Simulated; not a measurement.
**SiO2: properties of a relaxed candidate**

Aim: for this structure of SiO2, compute bands, density of states and charges, tighten the relaxation, compute its phonons and get the carriers' masses.

Method: DFT PBE+D3(BJ), scalar-relativistic, plane waves, PAW.

1 further run of the same task is left out (set aside as unsound or not needed).

## Step 1: Starting point

It takes space group P-3m1 (No. 164, trigonal). Conventional cell: a = 2.688 Å, b = 2.688 Å, c = 36.254 Å, α = 90.00°, β = 90.00°, γ = 120.00°. Si (site symmetry 3m) has 6 O at 1.80 Å as nearest neighbours. Around O (site symmetry 3m) lie 3 Si at 1.80 Å.

As a file:

```cif
data_structure
_symmetry_space_group_name_H-M 'P-3m1'
_symmetry_Int_Tables_number 164
_cell_length_a 2.6880
_cell_length_b 2.6880
_cell_length_c 36.2543
_cell_angle_alpha 90.000
_cell_angle_beta 90.000
_cell_angle_gamma 120.000
_cell_volume 226.86
loop_
_atom_site_label
_atom_site_type_symbol
_atom_site_symmetry_multiplicity
_atom_site_Wyckoff_symbol
_atom_site_fract_x
_atom_site_fract_y
_atom_site_fract_z
_atom_site_occupancy
Si1 Si 2 d 0.33333 0.66667 0.93662 1
O1 O 2 d 0.66667 0.33333 0.96186 1
O2 O 2 c 0.00000 0.00000 0.91131 1
```

The cell was relaxed beforehand at this level, from a generated guess; it is a trial structure. At a tolerance of 0.02 Å it has layer group p-3m1 (No. 72); it has 1.04 Å²/atom, an uncorrected energy of -2.51 eV/atom over the elements.

Only a and b are periodic; c spans vacuum, so the box's volume, pressure and space group aren't properties of the sheet.

## Step 2: Electronic structure at the relaxed geometry

Input file input.yaml:

```yaml
crystal:
  lattice:
    - [2.6879331546, -0.0153343226, 0.0]
    - [-1.3308222271, 2.3354851696, 0.0]
    - [0.0, 0.0, 36.2542642]
  atoms:
    - { symbol: Si, position: [0.5828773667, 0.4169303669, 0.2262365959] }
    - { symbol: Si, position: [-0.0828773667, 0.0830696331, 0.3530056109] }
    - { symbol: O, position: [0.9162498752, 0.0835601303, 0.2514831973] }
    - { symbol: O, position: [0.2495474544, 0.7502498054, 0.2009308372] }
    - { symbol: O, position: [0.2504525456, 0.7497501946, 0.3783113695] }
    - { symbol: O, position: [0.5837501248, 0.4164398697, 0.3277590094] }
  periodic: [true, true, false]
basis:
  ecutwfc: 420
kpoints:
  mp_grid: { grid: [10, 10, 1] }
  band_path:
    path: [[0.5, -0.5, 0.0], [0.0, 0.0, 0.0], [0.0, -0.5, 0.0]]
    npoints: 14
hamiltonian:
  xc: pbe
  dispersion: d3bj
scf:
  occupations: { method: gaussian, width: 0.02 }
  n_extra_bands: 15
output:
  forces: true
  stress: true
  eigenvalues: true
  populations: true
  dos: { projected: true, de: 0.02, nscf_kmesh: { grid: [15, 15, 1] } }
  bader: true
  write_density: true
  write_potential: true
  elf: true
  volumetric_format: npy
```

Started as:

```bash
$ dft run input.yaml --threads 1 --pin off --max-ram 2560MiB --backend cpu --events-out ev --progress --plain --runs-dir out
```

Output:

```text
Warning: RAYON_NUM_THREADS=1 ignored (pool sized by the plan → 1); use --threads N
scf.n_extra_bands = 15 over 16 filled bands (N_el = 32.0): the run solves 31 bands
Engine: dft, x86_64-unknown-linux-gnu
Pseudopotentials: kind: paw
Pseudopotential: Si, paw, valence charge 4, recommended cutoff 420 eV (normal), Si.paw
Pseudopotential: O, paw, valence charge 6, recommended cutoff 420 eV (normal), O.paw
Functional definition: PBE
  parameter kappa = 0.804
  parameter beta = 0.06672455060314922
  exchange = pbe_x(kappa = kappa, mu = beta*pi^2/3)
  correlation = pbe_c(beta = beta)
Crystal: 6 atoms, lattice volume = 226.851 Å³
Basis set: ecut = 420 eV, 4495 PW (Γ), exchange–correlation on 36×36×486 points (8 copies of the dense FFT grid, shifted against one another)
Bands: 31, of which v1, the nominal top of the filled ones, is band 16 counted from 1 (15 counted from 0)
Symmetry: 2 space group operations
Space group: P-1 (ITA 2), of the structure as read, at distance tolerance 6.1e-5 Å
k-points: 52 of 100
Non-local potential: Si, projectors of the file, l = 0: 2, l = 1: 2, l = 2: 2
Non-local potential: O, projectors of the file, l = 0: 2, l = 1: 2, l = 2: 1
PAW form: soft (Blöchl's): semilocal exchange-correlation on the pseudo side does not see the compensation charge
PAW one-centre angular grid: Si, 110 points (default); XC on 64 Gauss nodes
PAW one-centre angular grid: O, 110 points (default); XC on 64 Gauss nodes
Initial density: superposition of atomic densities (neutral atoms: chi_scale 0, normalization atom), corrected by the library's trained network
Initial wavefunctions: pseudopotential atomic-orbital guess
Functional: x = pbe(κ = 0.804, μ = 0.2195149727645171), c = pbe(β = 0.06672455060314922)
SCF iter   1: F=—  HF=-3547.200122 eV  |F-HF|=—  |Δ(HF+E_count)|=         —  Δρ=1.56e-3  dr2=8.07e-3  ethr=1.77e-3  ⟨swp⟩=14.9  Hψ=16261  notcnv=0  defer=180
preconditioner: auto → Resta (q_TF=auto, 1.968 Å⁻¹)  ε∞=1.5  [insulator: Δε(μ)=6.470 eV  Ē_g=19.447 eV  σ=0.020 eV  W_gap=1.00  n_scr=22 (ndim 8)  ℏωp=13.9 eV  f_vac=0.740  D(μ)=0.00/eV (n_scr^D=0)  ε∞_Penn≈1.5  vacuum switching on, ρ_ref=2.7e-2 e/Å³]
SCF iter   2: F=—  HF=-3547.200716 eV  |F-HF|=—  |Δ(HF+E_count)|=   5.94e-4  Δρ=9.20e-4  dr2=1.46e-3  ethr=2.52e-5  ⟨swp⟩=4.0  Hψ=4547  notcnv=0  defer=481
SCF iter   3: F=—  HF=-3547.200994 eV  |F-HF|=—  |Δ(HF+E_count)|=   2.79e-4  Δρ=5.01e-4  dr2=4.83e-4  ethr=4.56e-6  ⟨swp⟩=3.8  Hψ=3104  notcnv=0  defer=481
SCF iter   4: F=—  HF=-3547.201162 eV  |F-HF|=—  |Δ(HF+E_count)|=   1.68e-4  Δρ=1.60e-4  dr2=2.32e-5  ethr=1.51e-6  ⟨swp⟩=4.0  Hψ=2618  notcnv=0  defer=481
SCF iter   5: F=—  HF=-3547.201333 eV  |F-HF|=—  |Δ(HF+E_count)|=   1.71e-4  Δρ=4.16e-5  dr2=3.02e-6  ethr=7.26e-8  ⟨swp⟩=3.8  Hψ=3483  notcnv=0  defer=481
SCF iter   6: F=—  HF=-3547.201332 eV  |F-HF|=—  |Δ(HF+E_count)|=   1.10e-6  Δρ=1.41e-5  dr2=2.09e-7  ethr=9.43e-9  ⟨swp⟩=3.4  Hψ=2719  notcnv=0  defer=481
SCF iter   7: F=-3547.201332 eV  HF=-3547.201332 eV  |F-HF|=1.67e-9  |Δ(HF+E_count)|=   4.21e-7  Δρ=3.17e-6  dr2=1.53e-8  ethr=3.13e-10  ⟨swp⟩=32.8  Hψ=22758  notcnv=0
SCF 1 converged in 7 iterations: F = -3547.201332 eV  dr2 = 1.53e-8
NSCF: frozen V_eff on 29 k-points
NSCF: frozen V_eff on 113 k-points
WARN: The output density's exchange-correlation potential varies sharply where the density is thin. Do not read a vacuum level from v_tot or v_xc, or from such a field of the output density. On a cell that repeats whose density bears no net charge and no dipole along the vacuum's axis use v_es (v_loc + v_h of the components); under efield.dipole_correction with no amplitude use v_es + v_field, which holds any external_charges[].barrier, or the levels of the report's work_function block, which leave it out; under a non-zero efield.amplitude the vacuum is tilted and has no level; on a cell that repeats and bears such a dipole with no correction it is tilted too, and efield.dipole_correction with no amplitude gives each side of its ramp a level where efield: is served; in a cell that repeats whose density bears a net charge (total_charge, or a fill off its count) it is curved and has none; of a slab under crystal.periodic whose density bears no net charge use v_es, which has a level on each side, short of where the two are joined; of another it falls or rises all the way out and has none; of a slab beside external_charges read slab_vacuum_level instead, which it has where they leave it neutral. The grid or the basis barely resolves most such structure, and the values can differ between equally converged runs; as a rule a tighter scf.convergence.dr2_threshold does not remove it. Where the density itself ripples (under the LDA too) a higher basis.ecutwfc lessens it. The files hold the spikes' plane waves up to the density's cutoff. Files: v_tot_of_output_density and the like, and their columns of v_z.tsv (output.write_potential); v_xc_of_output_density and the like, and their columns of v_comp_z.tsv (output.write_potential_components). Measured: with its Gaussian average of σ = 0.25 Å subtracted twice, the exchange-correlation potential is over 0.1 eV at 11 of the grid points where the equally averaged density (valence and model cores) is under 1e-3 e/Å³, and 0.144 eV at the most among them, at an averaged density of 9.2e-7 e/Å³. See output.write_potential in the manual, Limitations
SCF converged after 7 iterations
Free energy (F): -3547.201332 eV
Harris-Foulkes:  -3547.201332 eV  (|F-HF|=1.67e-9)
Internal energy: -3547.201332 eV  (E = F + TS)
E sigma→0 (E₀):  -3547.201332 eV
Fermi energy:    -5.598506 eV
--- Per-component energies (eV) ---
  E_band       = -509.809915
  E_kinetic    = 809.468436
  E_local      = -93703.739455  (includes V_loc(G=0)·N_el)
  E_nonlocal   = 235.898016
  E_hartree    = 46389.052259
  E_xc         = -411.861661
  E_vxc        = -479.225720  (∫ρ·V_xc dr)
  E_paw        = -1659.761214  (= ΣΔE_a)
  E_vpaw       = -150.330123  (= ΣTr[D̂ρ^β])
  E_aug_tail   = 0.010103  (compensation charges beyond the density's cutoff)
  E_ewald      = 44794.669731
  E_disp       = -0.937547  (pairwise vdW)
  E_smearing   = -0.000000  (= −TS)
  E_closure    = -0.000000  (closes the sum)
  Σ components = -3547.201332   (vs F -3547.201332, Δ=0.00e0)
--- Forces (eV/Å), atoms counted from 1 ---
  atom   1  Si     0.00156249    -0.00101499    -0.00085070
  atom   2  Si    -0.00156249     0.00101499     0.00085070
  atom   3  O     -0.00150080     0.00090087    -0.00087137
  atom   4  O      0.00013316     0.00003701    -0.00103654
  atom   5  O     -0.00013316    -0.00003701     0.00103654
  atom   6  O      0.00150080    -0.00090087     0.00087137
  max |Σ_I F_I| component: 0.00e0 eV/Å
--- 2D stress c σ (N/m, compression-positive) ---
        0.009558       0.007578       0.000000
        0.007578       0.007016       0.000000
        0.000000       0.000000       0.000000
  P = ½ c Tr σ = 0.0083 N/m
--- Band table (eV; the first three rows and the last of 52) ---
  k-point 0: bands = ["-30.0561", "-30.0208", "-26.3287", "-26.2421", "-13.7865", "-13.2860", "-10.9219", "-10.9214", "-10.9092", "-10.9089", "-9.8833", "-9.8553", "-9.8548", "-9.8389", "-9.8383", "-9.2145", "-2.3668", "-1.9360 (-1.9360°)", "-0.4706 (-0.4707°)", "-0.4545 (-0.4549°)", "-0.1220 (-0.1395°)", "-0.1156 (-0.1353°)", "0.6521", "0.6619", "2.0589", "2.0707", "3.9926", "4.0310", "4.5648", "4.5673", "4.6060"]
  k-point 1: bands = ["-29.8813", "-29.8464", "-26.2566", "-26.1741", "-13.6974", "-13.2474", "-11.8926", "-11.8099", "-11.1728", "-11.1571", "-10.4185", "-10.3647", "-9.8386", "-9.8188", "-9.4801", "-8.9664", "-1.7443", "-1.3733 (-1.3733°)", "-0.0632 (-0.0658°)", "-0.0130 (-0.0158°)", "0.2291 (0.2077°?)", "0.2573 (0.2332°?)", "0.9229", "0.9291", "2.3047", "2.3109", "3.6273", "4.0099", "4.1952", "4.4892", "4.8964"]
  k-point 2: bands = ["-29.3765", "-29.3434", "-26.0800", "-26.0097", "-13.7968", "-13.6777", "-13.4091", "-13.1324", "-11.6950", "-11.6746", "-11.4540", "-11.2192", "-9.9049", "-9.8774", "-9.2150", "-8.8412", "-0.5505 (-0.5504°)", "-0.3355 (-0.3355°)", "0.5673 (0.5666°)", "0.6262 (0.6248°)", "1.1142 (1.0820°?)", "1.2706", "1.7159", "1.7497", "2.9229", "2.9960", "3.2507", "3.9515", "4.5844", "5.0263", "5.4688"]
  k-point 51: bands = ["-27.2216", "-27.2107", "-26.1634", "-26.1399", "-17.0145", "-16.9342", "-15.1560", "-15.0548", "-12.6939", "-12.6682", "-10.6989", "-10.5973", "-10.2959", "-10.2544", "-9.9592", "-9.6668", "-0.9274", "-0.7796", "1.3795", "1.7136", "3.5094", "4.1083", "5.6775 (5.6775°)", "5.7892 (5.7891°)", "6.2188 (6.2188°)", "6.4285 (6.4272°)", "6.5496 (6.5472°)", "6.6656 (6.6639°)", "6.7308 (6.7282°)", "6.9863", "7.0822"]
  ° read free of the cell's end (the report's vacuum.weakly_bound_levels)
  °? not known for the slab's own: over its row's bound_up_to_ev there, or no deeper under its free states than its continued_xc_part_ev in size
--- Löwdin populations: 6 sites ---
  site symbol       q [e]
     0     Si      2.3708
     1     Si      2.3708
     2      O      6.7001
     3      O      6.7009
     4      O      6.7009
     5      O      6.7001
  spilling = 0.014259 (of n_electrons = 32.000000)
--- Bader charges: 6 sites ---
  site symbol  charge [e]  shift [e]
     0     Si      3.2384     0.0117
     1     Si      3.2385     0.0117
     2      O     -1.6196     0.0059
     3      O     -1.6188     0.0059
     4      O     -1.6188     0.0059
     5      O     -1.6196     0.0059
  estimated error of the sums over rays = 4.7e-4 e
```

Wall time 80 s (1 thread of Intel Xeon 6975P-C (Granite Rapids), shared host); peak memory 0.84 GiB.

Per atom:

```
atom  Löwdin electrons  Bader charge (e)  Bader volume (Å³)
 Si1              2.37             +3.24                2.7
 Si2              2.37             +3.24                2.7
  O3              6.70             -1.62               13.0
  O4              6.70             -1.62               14.0
  O5              6.70             -1.62               14.0
  O6              6.70             -1.62               13.0
```

The Löwdin counts miss 0.46 of the 32 electrons, which the atomic orbitals do not span, so they are no charges.

From bands.tsv, the levels nearest the gap at the path's corners, in eV from the valence-band top:

```tsv
point	band 13	band 14	band 15	band 16	band 17	band 18	band 19	band 20
Y	-1.46	-1.41	-1.12	-0.83	7.91	8.06	10.22	10.55
Γ	-1.01	-1.00	-1.00	-0.37	6.47	6.90	8.37	8.39
Z	-1.46	-1.41	-1.12	-0.83	7.91	8.06	10.22	10.55
```

Highest filled and lowest empty level along the path:

```
distance (1/Å)  highest filled (eV)  lowest empty (eV)
          0.00                -0.83               7.91
          0.39                -0.39               8.35
          0.77                -0.01               8.44
          1.16                -0.21               6.81
          1.54                -0.21               6.81
          1.93                -0.01               8.44
          2.31                -0.39               8.35
          2.70                -0.83               7.91
```

Counts of states by energy window (eV from the valence-band top), total and by projection:

```csv
from,to,total,Si 3s,Si 3p,O 2s,O 2p
-6,-5,2.88,0.11,0.46,0.25,2.00
-5,-4,2.68,0.07,0.29,0.26,2.01
-4,-3,2.52,0.02,0.36,0.05,2.05
-3,-2,3.35,0.02,0.21,0.08,2.97
-2,-1,4.52,0.01,0.08,0.04,4.30
-1,0,3.98,0.01,0.02,0.04,3.86
0,1,0.15,0.00,0.00,0.00,0.15
1,2,0.00,0.00,0.00,0.00,0.00
2,3,0.00,0.00,0.00,0.00,0.00
3,4,0.00,0.00,0.00,0.00,0.00
4,5,0.00,0.00,0.00,0.00,0.00
5,6,0.00,0.00,0.00,0.00,0.00
6,7,0.06,0.03,0.00,0.02,0.01
7,8,0.33,0.14,0.02,0.07,0.05
8,9,2.19,0.87,0.17,0.19,0.44
9,10,2.98,0.78,0.51,0.19,0.46
10,11,3.12,0.25,1.07,0.28,0.30
```

A further 12 or so states lie below the table's range.

Density in a lattice plane of the grid's cell (edges 2.69 and 36.25 Å, at 0.083 of the third edge), which holds Si and O.

Values in e/Å³, 12 rows by 6 columns:
```
0.00 0.00 0.00 0.00 0.00 0.00
0.00 0.00 0.00 0.00 0.00 0.00
0.00 0.00 0.00 0.00 0.00 0.00
0.00 0.00 0.00 0.00 0.00 0.00
0.00 0.00 0.00 0.00 0.00 0.00
0.00 0.00 0.00 0.00 0.00 0.00
0.01 0.01 0.02 0.02 0.01 0.01
0.28 0.48 0.73 0.76 0.50 0.29
6.23 1.50 0.31 0.29 1.55 6.15
0.01 0.02 0.03 0.03 0.02 0.01
0.00 0.00 0.00 0.00 0.00 0.00
0.00 0.00 0.00 0.00 0.00 0.00
```
Columns run along the first of these edges and rows up along the second, over one cell in 6 and 12 even steps from the bottom left corner. Atoms in the plane (fractional): Si at (0.92, 0.35), O at (0.92, 0.25).

ELF in the same plane.

Ten even steps from '0' (0.00) to '9' (0.79):
```
000000
000000
000000
000000
000000
000000
000000
000000
000000
000000
000000
026620
123232
002200
693396
049940
000000
000000
000000
000000
```
Columns run along the first of these edges and rows up along the second, over one cell in 6 and 20 even steps from the bottom left corner. Atoms in the plane (fractional): Si at (0.92, 0.35), O at (0.92, 0.25).

Both are smooth fields of the valence electrons: close to the nuclei they are not physical.

The highest ELF values outside the cores: 0.89 beside O, off the lines to its neighbours, 0.6 Å from O; 0.86 on the O–Si line, 0.7 Å from O.

(Continued in part 2 of 4.)
